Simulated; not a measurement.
# Mg3Au: which structure is lowest, part 3 of 3

2 trial structures of Mg3Au are relaxed, then compared.

DFT PBE, scalar-relativistic, plane waves, PAW.

### Step 8. Relaxing cell and atoms (candidate B)

Contents of input.yaml:

```yaml
crystal:
  lattice:
    - [0.0, 3.3628791101, 3.3628791101]
    - [3.3628791101, 0.0, 3.3628791101]
    - [3.3628791101, 3.3628791101, 0.0]
  atoms:
    - { symbol: Mg, position: [0.5, 0.5, 0.5] }
    - { symbol: Mg, position: [0.25, 0.25, 0.25] }
    - { symbol: Mg, position: [0.75, 0.75, 0.75] }
    - { symbol: Au, position: [0.0, 0.0, 0.0] }
basis:
  ecutwfc: 420
kpoints:
  mp_grid: { grid: [12, 12, 12] }
hamiltonian:
  xc: pbe
scf:
  occupations: { method: gaussian, width: 0.1 }
output:
  forces: true
  stress: true
  eigenvalues: true
relax:
  adjacent_minimum: "off"
  f_tol: 0.01
  max_steps: 80
  cell: { stress_tol: 0.05 }
```

The run is started by

```
> dft run input.yaml --threads 1 --pin off --max-ram 2560MiB --backend cpu --events-out ev --progress --plain --runs-dir out
```

Output:

```text
Warning: RAYON_NUM_THREADS=1 ignored (pool sized by the plan → 1); use --threads N
Engine: dft, aarch64-unknown-linux-gnu
Pseudopotentials: kind: paw
Pseudopotential: Mg, paw, valence charge 10, recommended cutoff 420 eV (normal), Mg.paw
Pseudopotential: Au, paw, valence charge 19, recommended cutoff 420 eV (normal), Au.paw
Functional definition: PBE
  parameter kappa = 0.804
  parameter beta = 0.06672455060314922
  exchange = pbe_x(kappa = kappa, mu = beta*pi^2/3)
  correlation = pbe_c(beta = beta)
Crystal: 4 atoms, lattice volume = 76.061 Å³
Basis set: ecut = 420 eV, 1459 PW (Γ), exchange–correlation on 64×64×64 points (8 copies of the dense FFT grid, shifted against one another)
Bands: 30, of which v1, the nominal top of the filled ones, is band 25 counted from 1 (24 counted from 0)
Symmetry: 48 space group operations
Space group: Fm-3m (ITA 225), of the structure as read, at distance tolerance 4.2e-5 Å
k-points: 72 of 1728
Non-local potential: Mg, projectors of the file, l = 0: 3, l = 1: 2, l = 2: 1
Non-local potential: Au, projectors of the file, l = 0: 3, l = 1: 2, l = 2: 2, l = 3: 1
PAW form: soft (Blöchl's): semilocal exchange-correlation on the pseudo side does not see the compensation charge
PAW one-centre angular grid: Mg, 110 points (default); XC on 64 Gauss nodes
PAW one-centre angular grid: Au, 590 points (default); XC on 64 Gauss nodes
Initial density: superposition of atomic densities (neutral atoms: chi_scale 0, normalization atom), corrected by the library's trained network
Initial wavefunctions: pseudopotential atomic-orbital guess
Functional: x = pbe(κ = 0.804, μ = 0.2195149727645171), c = pbe(β = 0.06672455060314922)
SCF iter   1: F=—  HF=-18922.031822 eV  |F-HF|=—  |Δ(HF+E_count)|=         —  Δρ=1.25e-3  dr2=1.91e-3  ethr=1.77e-3  ⟨swp⟩=5.8  Hψ=8257  notcnv=0
preconditioner: auto → Kerker (q_TF=auto, 2.535 Å⁻¹)  [metal: Δε(μ)=0.068 eV  Ē_g=7.750 eV  σ=0.100 eV  W_gap=0.36  n_scr=14 (ndim 8)  ℏωp=17.6 eV  f_vac=0.000  D(μ)=1.53/eV (n_scr^D=14)]
SCF iter   2: F=—  HF=-18922.033284 eV  |F-HF|=—  |Δ(HF+E_count)|=   1.46e-3  Δρ=6.19e-4  dr2=4.80e-4  ethr=3.90e-6  ⟨swp⟩=2.8  Hψ=4723  notcnv=0
SCF iter   3: F=—  HF=-18922.033181 eV  |F-HF|=—  |Δ(HF+E_count)|=   1.03e-4  Δρ=2.10e-4  dr2=6.69e-5  ethr=9.80e-7  ⟨swp⟩=2.0  Hψ=2446  notcnv=0
SCF iter   4: F=—  HF=-18922.033141 eV  |F-HF|=—  |Δ(HF+E_count)|=   4.03e-5  Δρ=7.12e-5  dr2=7.72e-6  ethr=1.37e-7  ⟨swp⟩=2.3  Hψ=3082  notcnv=0
SCF iter   5: F=—  HF=-18922.033137 eV  |F-HF|=—  |Δ(HF+E_count)|=   3.82e-6  Δρ=2.48e-5  dr2=7.38e-7  ethr=1.57e-8  ⟨swp⟩=2.1  Hψ=3246  notcnv=0
SCF iter   6: F=-18922.033137 eV  HF=-18922.033137 eV  |F-HF|=2.09e-8  |Δ(HF+E_count)|=   2.50e-7  Δρ=7.29e-6  dr2=3.23e-8  ethr=2.04e-10  ⟨swp⟩=6.1  Hψ=10942  notcnv=0
SCF 1 converged in 6 iterations: F = -18922.033137 eV  dr2 = 3.23e-8
relax step   1: F+E_penalty+E_count = -18922.03313683 eV  Δ(F+E_penalty+E_count) = +0.000e0 eV  max|allowed force component| = 3.469e-18 eV/Å  Δτ_max = 0.0000 Å  P = +0.405 GPa  Ω = 76.061 Å³  (6 SCF iters, dr2 threshold 1.00e-7 eV, accepted)
Crystal: 4 atoms, lattice volume = 76.781 Å³
Initial density: handed on by an earlier stage of this run
Initial wavefunctions: those handed on with the density
iter 1 solved again at ethr=6.28e-6 eV; its pass at ethr=3.10e-3 eV (dr2=3.08e-3 eV) is discarded
SCF iter   1: F=—  HF=-18922.034616 eV  |F-HF|=—  |Δ(HF+E_count)|=         —  Δρ=1.53e-3  dr2=3.76e-3  ethr=6.28e-6  ⟨swp⟩=2.0  Hψ=8814  notcnv=0
preconditioner: auto → Kerker (q_TF=auto, 2.532 Å⁻¹)  [metal: Δε(μ)=0.069 eV  Ē_g=7.707 eV  σ=0.100 eV  W_gap=0.37  n_scr=14 (ndim 8)  ℏωp=17.5 eV  f_vac=0.000  D(μ)=1.55/eV (n_scr^D=14)]
SCF iter   2: F=—  HF=-18922.033801 eV  |F-HF|=—  |Δ(HF+E_count)|=   8.15e-4  Δρ=5.54e-4  dr2=4.79e-4  ethr=6.28e-6  ⟨swp⟩=2.0  Hψ=2486  notcnv=0
SCF iter   3: F=—  HF=-18922.033688 eV  |F-HF|=—  |Δ(HF+E_count)|=   1.13e-4  Δρ=2.49e-4  dr2=5.93e-5  ethr=9.78e-7  ⟨swp⟩=2.0  Hψ=2621  notcnv=0
SCF iter   4: F=—  HF=-18922.033639 eV  |F-HF|=—  |Δ(HF+E_count)|=   4.90e-5  Δρ=4.12e-5  dr2=1.66e-6  ethr=1.21e-7  ⟨swp⟩=2.0  Hψ=3915  notcnv=0
SCF iter   5: F=-18922.033638 eV  HF=-18922.033638 eV  |F-HF|=9.83e-8  |Δ(HF+E_count)|=   5.23e-7  Δρ=1.22e-5  dr2=1.26e-7  ethr=8.16e-10  ⟨swp⟩=5.4  Hψ=8457  notcnv=0
SCF 2 converged in 5 iterations: F = -18922.033638 eV  dr2 = 1.26e-7
relax step   2: F+E_penalty+E_count = -18922.03363831 eV  Δ(F+E_penalty+E_count) = -5.015e-4 eV  max|allowed force component| = 2.024e-17 eV/Å  Δτ_max = 0.0000 Å  P = -0.141 GPa  Ω = 76.781 Å³  energy of the carried Pulay correction = -7.996e-5 eV  (5 SCF iters, dr2 threshold 4.00e-7 eV, accepted)
Crystal: 4 atoms, lattice volume = 76.593 Å³
iter 1 solved again at ethr=4.24e-7 eV; its pass at ethr=3.10e-3 eV (dr2=2.08e-4 eV) is discarded
SCF iter   1: F=—  HF=-18922.033828 eV  |F-HF|=—  |Δ(HF+E_count)|=         —  Δρ=3.98e-4  dr2=2.49e-4  ethr=4.24e-7  ⟨swp⟩=2.0  Hψ=8767  notcnv=0
preconditioner: auto → Kerker (q_TF=auto, 2.533 Å⁻¹)  [metal: Δε(μ)=0.072 eV  Ē_g=7.682 eV  σ=0.100 eV  W_gap=0.38  n_scr=14 (ndim 8)  ℏωp=17.5 eV  f_vac=0.000  D(μ)=1.53/eV (n_scr^D=14)]
SCF iter   2: F=—  HF=-18922.033782 eV  |F-HF|=—  |Δ(HF+E_count)|=   4.59e-5  Δρ=1.44e-4  dr2=3.08e-5  ethr=4.24e-7  ⟨swp⟩=2.0  Hψ=2483  notcnv=0
SCF iter   3: F=—  HF=-18922.033744 eV  |F-HF|=—  |Δ(HF+E_count)|=   3.73e-5  Δρ=6.44e-5  dr2=3.74e-6  ethr=6.28e-8  ⟨swp⟩=2.0  Hψ=2624  notcnv=0
SCF iter   4: F=—  HF=-18922.033743 eV  |F-HF|=—  |Δ(HF+E_count)|=   1.02e-6  Δρ=9.99e-6  dr2=9.21e-8  ethr=7.64e-9  ⟨swp⟩=2.0  Hψ=3915  notcnv=0
SCF iter   5: F=-18922.033743 eV  HF=-18922.033743 eV  |F-HF|=5.89e-9  |Δ(HF+E_count)|=   2.79e-8  Δρ=2.91e-6  dr2=7.62e-9  ethr=1.02e-10  ⟨swp⟩=4.0  Hψ=6620  notcnv=0
SCF 3 converged in 5 iterations: F = -18922.033743 eV  dr2 = 7.62e-9
relax step   3: F+E_penalty+E_count = -18922.03374337 eV  Δ(F+E_penalty+E_count) = -1.051e-4 eV  max|allowed force component| = 1.966e-17 eV/Å  Δτ_max = 0.0000 Å  P = -0.002 GPa  Ω = 76.593 Å³  energy of the carried Pulay correction = -5.919e-5 eV  (5 SCF iters, dr2 threshold 5.00e-8 eV, accepted)
Initial wavefunctions: pseudopotential atomic-orbital guess (no wavefunctions were taken with the density)
iter 1 solved again at ethr=1.22e-8 eV; its pass at ethr=3.10e-3 eV (dr2=5.99e-6 eV) is discarded
SCF iter   1: F=—  HF=-18922.033793 eV  |F-HF|=—  |Δ(HF+E_count)|=         —  Δρ=1.02e-4  dr2=1.79e-7  ethr=1.22e-8  ⟨swp⟩=4.2  Hψ=14535  notcnv=0
preconditioner: auto → Kerker (q_TF=auto, 2.533 Å⁻¹)  [metal: Δε(μ)=0.072 eV  Ē_g=7.690 eV  σ=0.100 eV  W_gap=0.38  n_scr=14 (ndim 8)  ℏωp=17.5 eV  f_vac=0.000  D(μ)=1.53/eV (n_scr^D=14)]
SCF iter   2: F=—  HF=-18922.033790 eV  |F-HF|=—  |Δ(HF+E_count)|=   3.43e-6  Δρ=5.18e-5  dr2=4.77e-8  ethr=3.64e-10  ⟨swp⟩=2.5  Hψ=3395  notcnv=0
SCF iter   3: F=—  HF=-18922.033798 eV  |F-HF|=—  |Δ(HF+E_count)|=   7.90e-6  Δρ=8.57e-7  dr2=6.35e-10  ethr=9.74e-11  ⟨swp⟩=1.9  Hψ=2498  notcnv=0
SCF iter   4: F=—  HF=-18922.033798 eV  |F-HF|=—  |Δ(HF+E_count)|=  1.31e-10  Δρ=3.99e-7  dr2=1.71e-10  ethr=1.00e-12  ⟨swp⟩=5.6  Hψ=8142  notcnv=0
SCF iter   5: F=-18922.033798 eV  HF=-18922.033798 eV  |F-HF|=7.28e-12  |Δ(HF+E_count)|=  5.09e-11  Δρ=1.32e-7  dr2=1.42e-11  ethr=1.00e-12  ⟨swp⟩=2.9  Hψ=8110  notcnv=0
SCF 4 converged in 5 iterations: F = -18922.033798 eV  dr2 = 1.42e-11
relax step   4: F+E_penalty+E_count = -18922.03379759 eV  Δ(F+E_penalty+E_count) = -5.422e-5 eV  max|allowed force component| = 2.024e-17 eV/Å  Δτ_max = 0.0000 Å  P = -0.002 GPa  Ω = 76.593 Å³  stress off target by 2.32e-3 GPa  SCF on the basis re-selected at this cell (its energy is not comparable with the rows above)  (5 SCF iters)
basis re-selected at this cell: Δ(F+E_penalty+E_count) = -5.422e-5 eV, ΔP = -0.000 GPa vs the last step (what re-selecting the basis moved, of the pressure what is left beyond the Pulay correction that the steps carried, after the strain that the cell walked since its last selection, with what the two solves' SCF thresholds leave and, on support functions, any second-order correction that the steps lacked; it is no measure of the basis error at this ecutwfc). This SCF's stress stands 2.32e-3 GPa from its target on what of the cell is left free (relax.cell.stress_tol is 5.00e-2 GPa) and its largest allowed force component is 2.02e-17 eV/Å (relax.f_tol is 1.00e-2 eV/Å): within both
SCF converged after 5 iterations
Free energy (F): -18922.033798 eV
Harris-Foulkes:  -18922.033798 eV  (|F-HF|=7.28e-12)
Internal energy: -18922.026129 eV  (E = F + TS)
E sigma→0 (E₀):  -18922.029963 eV
Entropy (-TS):   -0.007669 eV (-1.917 meV/atom)
Fermi energy:    10.097240 eV
--- Per-component energies (eV) ---
  E_band       = -1362.928349
  E_kinetic    = 829.998108
  E_local      = -6894.162575  (includes V_loc(G=0)·N_el)
  E_nonlocal   = 357.381019
  E_hartree    = 2587.412678
  E_xc         = -315.707217
  E_vxc        = -388.432244  (∫ρ·V_xc dr)
  E_paw        = -10581.748855  (= ΣΔE_a)
  E_vpaw       = -442.539326  (= ΣTr[D̂ρ^β])
  E_aug_tail   = 0.001400  (compensation charges beyond the density's cutoff)
  E_ewald      = -4905.200687
  E_smearing   = -0.007669  (= −TS)
  E_closure    = -0.000000  (closes the sum)
  Σ components = -18922.033798   (vs F -18922.033798, Δ=0.00e0)
--- Forces (eV/Å), atoms counted from 1 ---
  atom   1  Mg     0.00000000    -0.00000000    -0.00000000
  atom   2  Mg    -0.00000000     0.00000000     0.00000000
  atom   3  Mg     0.00000000    -0.00000000    -0.00000000
  atom   4  Au     0.00000000    -0.00000000    -0.00000000
  max |Σ_I F_I| component: 6.94e-18 eV/Å
--- Stress (GPa, compression-positive) ---
       -0.002317       0.000000       0.000000
        0.000000      -0.002317      -0.000000
        0.000000      -0.000000      -0.002317
  P = ⅓ Tr σ = -0.0023 GPa (-0.023 kbar)
--- Band table (eV; the first three rows and the last of 72) ---
  k-point 0: bands = ["-96.1101", "-66.2386", "-65.8883", "-65.8871", "-47.5024", "-47.5024", "-47.5024", "-32.9932", "-32.9932", "-32.9932", "-32.6450", "-32.6450", "-32.6450", "-32.6365", "-32.6365", "-32.6365", "1.8311", "5.0893", "5.0893", "5.0893", "5.4076", "5.4076", "11.5417", "11.5417", "11.5417", "12.9710", "13.2818", "13.2818", "13.2818", "14.1961"]
  k-point 1: bands = ["-96.1101", "-66.2386", "-65.8883", "-65.8871", "-47.5025", "-47.5024", "-47.5024", "-32.9932", "-32.9932", "-32.9932", "-32.6449", "-32.6449", "-32.6448", "-32.6368", "-32.6366", "-32.6366", "1.9043", "5.0769", "5.1008", "5.1008", "5.4023", "5.4023", "10.6778", "11.4710", "11.4710", "12.9660", "13.4394", "13.4394", "13.6483", "14.3835"]
  k-point 2: bands = ["-96.1101", "-66.2386", "-65.8882", "-65.8871", "-47.5025", "-47.5025", "-47.5025", "-32.9933", "-32.9933", "-32.9932", "-32.6444", "-32.6444", "-32.6442", "-32.6375", "-32.6370", "-32.6370", "2.1220", "5.0437", "5.1276", "5.1276", "5.3941", "5.3941", "9.3677", "11.3173", "11.3173", "12.6955", "13.5278", "13.5278", "13.8138", "14.0756"]
  k-point 71: bands = ["-96.1101", "-66.2386", "-65.8877", "-65.8877", "-47.5025", "-47.5025", "-47.5025", "-32.9940", "-32.9933", "-32.9933", "-32.6462", "-32.6448", "-32.6404", "-32.6404", "-32.6363", "-32.6363", "4.7280", "4.9314", "4.9314", "5.0857", "5.4783", "5.7063", "7.0687", "7.0687", "7.6134", "13.0176", "13.3318", "13.7738", "13.7738", "17.9218"]
--- Relaxed structure (3 steps of the walk, 3 accepted, 1 SCFs on fresh bases) ---
  F+E_penalty+E_count = -18922.03379759 eV   max|allowed force component| = 2.024e-17 eV/Å   (the final SCF, on the basis selected at the relaxed cell)
  cell:  # Å, volume = 76.5935 Å³
    - [1.8629953995274502e-34, 3.370703596184899, 3.370703596184899]
    - [3.370703596184899, -1.3853042714434888e-34, 3.370703596184899]
    - [3.370703596184899, 3.370703596184899, -6.369215041119491e-36]
  atoms:
    - { symbol: Mg, position: [0.5, 0.5, 0.5] }
    - { symbol: Mg, position: [0.25, 0.25, 0.25] }
    - { symbol: Mg, position: [0.7500000000000001, 0.7500000000000001, 0.7500000000000001] }
    - { symbol: Au, position: [2.930627095007586e-34, -2.993266452763473e-34, -2.3046063707686885e-34] }
```

Run time: 26 s. Hardware: 1 thread of Arm Neoverse V2, shared host; peak memory 0.41 GiB.

Relaxation path:

| step | energy from step 1 (eV/cell) | largest force component (eV/Å) | pressure (GPa) | volume (Å³) |
| --- | --- | --- | --- | --- |
| 1 | 0.0000 | 0.0000 | 0.40 | 76.06 |
| 2 | -0.0005 | 0.0000 | -0.14 | 76.78 |
| 3 | -0.0006 | 0.0000 | 0.00 | 76.59 |
| 4 | -0.0007 | 0.0000 | 0.00 | 76.59 |

Step 1 is the start. Step 4 repeats the geometry before it on a plane-wave basis chosen anew for that cell, so its energy need not be comparable with the rows above.

Lengths and angles in the start's conventional setting:

|  | before | after | change |
| --- | --- | --- | --- |
| a (Å) | 6.726 | 6.741 | +0.2 % |
| b (Å) | 6.726 | 6.741 | +0.2 % |
| c (Å) | 6.726 | 6.741 | +0.2 % |
| volume (Å³/atom) | 19.02 | 19.15 | +0.7 % |
| shortest distance (Å) | 2.912 | 2.919 | +0.2 % |
| space group (0.01 Å) | Fm-3m | Fm-3m | same |

Forces and stress were held to the start's 48 operations: a distortion of lower symmetry was not tested.

### Step 9. Results

The summary covers parts 1 to 3.

Formation energies count from the elements, computed with the same settings in runs not shown here.

| candidate | start | space group at the end | atoms | volume (Å³/atom) | energy above the lowest (meV/atom) | gap on the mesh (eV) | formation energy (eV/atom) |
| --- | --- | --- | --- | --- | --- | --- | --- |
| A | structure listed in a database for this formula (P6_3/mmc, No. 194) | P6_3/mmc | 8 | 20.53 | 0.0 | 0.00 | -0.403 |
| B | anti-BiF3 (D0_3) type (Fm-3m, No. 225) | Fm-3m | 4 | 19.15 | 77.8 | 0.00 | -0.325 |

What this shows: The lowest is A, in P6_3/mmc; B follows 78 meV/atom higher. The ranking holds among these candidates alone. With -0.40 eV/atom the lowest lies under the elements, which doesn't yet make it stable against other compounds of them. Spin-orbit coupling is left out for Au.
